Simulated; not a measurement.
Molecular dynamics of LuSeO$_{3}$F

input.yaml

```yaml
accuracy: low
crystal:
  lattice:
    - [-4.369896, -7.04032, 0.0]
    - [4.369896, -7.04032, 0.0]
    - [-0.611285, 0.0, 6.607043]
  atoms:
    - { symbol: Lu, position: [0.23123618, 0.61674892, 0.5694579] }
    - { symbol: Lu, position: [0.8188465, 0.44997062, 0.31069185] }
    - { symbol: Se, position: [0.97366793, 0.40873616, 0.79789341] }
    - { symbol: Se, position: [0.13013369, 0.61845904, 0.04175577] }
    - { symbol: O, position: [0.18465893, 0.71320531, 0.84698382] }
    - { symbol: O, position: [0.76741647, 0.4355731, 0.03769122] }
    - { symbol: O, position: [0.95746998, 0.58993424, 0.62329797] }
    - { symbol: O, position: [0.26568656, 0.67971215, 0.23656269] }
    - { symbol: O, position: [0.03216679, 0.5095064, 0.1925044] }
    - { symbol: O, position: [0.79922627, 0.4125279, 0.67172121] }
    - { symbol: F, position: [0.46719428, 0.41293915, 0.48089072] }
    - { symbol: F, position: [0.64464564, 0.69898577, 0.40906079] }
    - { symbol: Lu, position: [0.63564257, 0.14434085, 0.58041996] }
    - { symbol: Lu, position: [0.32907202, 0.89852329, 0.30543399] }
    - { symbol: Se, position: [0.33758839, 0.92697571, 0.79286138] }
    - { symbol: Se, position: [0.70010834, 0.0215194, 0.07100528] }
    - { symbol: O, position: [0.49048687, 0.17677961, 0.8483553] }
    - { symbol: O, position: [0.43098337, 0.82013461, 0.00795711] }
    - { symbol: O, position: [0.44175773, 0.98329307, 0.58997877] }
    - { symbol: O, position: [0.7555723, 0.16319751, 0.23979635] }
    - { symbol: O, position: [0.52269861, 0.01024776, 0.25785484] }
    - { symbol: O, position: [0.395089, 0.73351863, 0.63854111] }
    - { symbol: F, position: [0.81805401, 1.06427285, 0.75807181] }
    - { symbol: F, position: [0.11710855, 0.1124283, 0.23628725] }
basis:
  ecutwfc: 420.0
kpoints:
  mp_grid: { grid: [2, 2, 2] }
hamiltonian:
  xc: pbesol
scf:
  occupations: { method: fermi_dirac, width: 0.36 }
  lower_state_search: "off"
md:
  timestep: 1.12
  n_steps: 280
  ensemble: nvt_langevin
  temperature: 3360.0
  initial_velocities: maxwell_boltzmann
  seed: 484027
  friction: 0.02
  temperature_schedule:
    - { n_steps: 210, end_temperature: 300.0 }
    - { n_steps: 70, end_temperature: 300.0 }
```

Command:

```bash
$ dft run input.yaml --threads 4 --pin off --max-ram 10240MiB --backend cpu --events-out ev --progress --plain --runs-dir out
```

It goes on from the last frame of an earlier run, with new velocities.

Output, in part (step lines):

```
md step     0: t =     0.00 fs  T =  3220.0 K (target 3360.0 K)  F+E_penalty+E_count = -90073.47678702 eV  E_kin = 9.989213 eV  (11 SCF iters)
md step     1: t =     1.12 fs  T =  3404.1 K (target 3352.7 K)  F+E_penalty+E_count = -90073.54677064 eV  E_kin = 10.560201 eV  (10 SCF iters)
md step     2: t =     2.24 fs  T =  3634.5 K (target 3338.1 K)  F+E_penalty+E_count = -90073.61485116 eV  E_kin = 11.275195 eV  (10 SCF iters)
md step     3: t =     3.36 fs  T =  3636.0 K (target 3323.6 K)  F+E_penalty+E_count = -90073.67902822 eV  E_kin = 11.279725 eV  (10 SCF iters)
md step     4: t =     4.48 fs  T =  3665.4 K (target 3309.0 K)  F+E_penalty+E_count = -90073.70320310 eV  E_kin = 11.370910 eV  (10 SCF iters)
md step     5: t =     5.60 fs  T =  3548.8 K (target 3294.4 K)  F+E_penalty+E_count = -90073.70506308 eV  E_kin = 11.009190 eV  (7 SCF iters)
md step     6: t =     6.72 fs  T =  3490.5 K (target 3279.9 K)  F+E_penalty+E_count = -90073.71245836 eV  E_kin = 10.828473 eV  (7 SCF iters)
md step     7: t =     7.84 fs  T =  3310.5 K (target 3265.3 K)  F+E_penalty+E_count = -90073.72780704 eV  E_kin = 10.269879 eV  (7 SCF iters)
[... lines left out ...]
md step   280: t =   313.60 fs  T =   543.6 K (target 300.0 K)  F+E_penalty+E_count = -90086.85361975 eV  E_kin = 1.686228 eV  (9 SCF iters)
```

The steps, from the saved trajectory:

```csv
time (fs),T (K),potential energy less start (eV)
0,3220,0.000
10.08,3026,-0.246
20.16,3408,-0.697
30.24,3368,0.115
40.32,2412,0.967
50.4,2826,-0.517
60.48,4019,-3.755
70.56,2954,-1.872
80.64,2409,-3.453
90.72,2612,-3.302
100.8,2806,-4.305
110.88,3157,-6.543
120.96,2973,-7.003
131.04,2535,-6.981
141.12,1856,-5.725
151.2,2572,-8.154
161.28,2387,-7.921
171.36,2150,-8.308
181.44,1903,-7.998
191.52,1842,-8.023
201.6,1815,-8.573
211.68,1810,-9.163
221.76,1335,-8.874
231.84,1345,-10.093
241.92,1119,-11.130
252,874,-11.379
262.08,811,-11.938
272.16,660,-12.304
282.24,693,-12.742
292.32,669,-12.912
302.4,620,-13.076
312.48,543,-13.345
```

All steps were run. The schedule's set-point averaged 557 K over the second half and the system 1276 K, so it lags behind the ramp. A run of 0.31 ps of so small a system gives no equilibrium averages. Limits of this set-up: coarse k mesh, low accuracy level.

Mean squared displacements from the first frame to the last, about the centre of mass: Lu 0.24 Å², Se 0.45 Å², O 0.50 Å², F 1.08 Å².

Last frame:

```xyz
24
Lattice="-4.3699 -7.0403 0.0000 4.3699 -7.0403 0.0000 -0.6113 0.0000 6.6070" Properties=species:S:1:pos:R:3
Lu 1.581 -5.529 3.888
Lu -2.292 -8.686 1.925
Se -3.104 -8.796 5.050
Se 2.590 -5.202 0.921
O 1.165 -5.550 6.063
O -1.477 -8.586 -0.213
O -2.442 -10.274 4.318
O 2.070 -6.494 1.952
O 1.605 -3.849 1.559
O -2.488 -7.572 3.924
F -0.711 -5.429 3.740
F -0.272 -8.876 2.203
Lu -2.786 -5.432 3.846
Lu 1.914 -9.182 2.223
Se 2.282 -9.030 5.379
Se -3.204 -5.289 0.502
O -2.554 -5.224 6.007
O 1.889 -9.250 0.081
O 1.697 -10.190 4.175
O -2.859 -6.569 1.458
O -2.680 -4.215 1.848
O 1.966 -7.738 4.228
F -0.565 -12.491 4.138
F -0.324 -1.987 2.308
```

Time of the run: 30 min on 4 threads of Intel(R) Xeon(R) Platinum 8375C CPU @ 2.90GHz (Ice Lake) (shared host), peak memory 2.2 GiB.
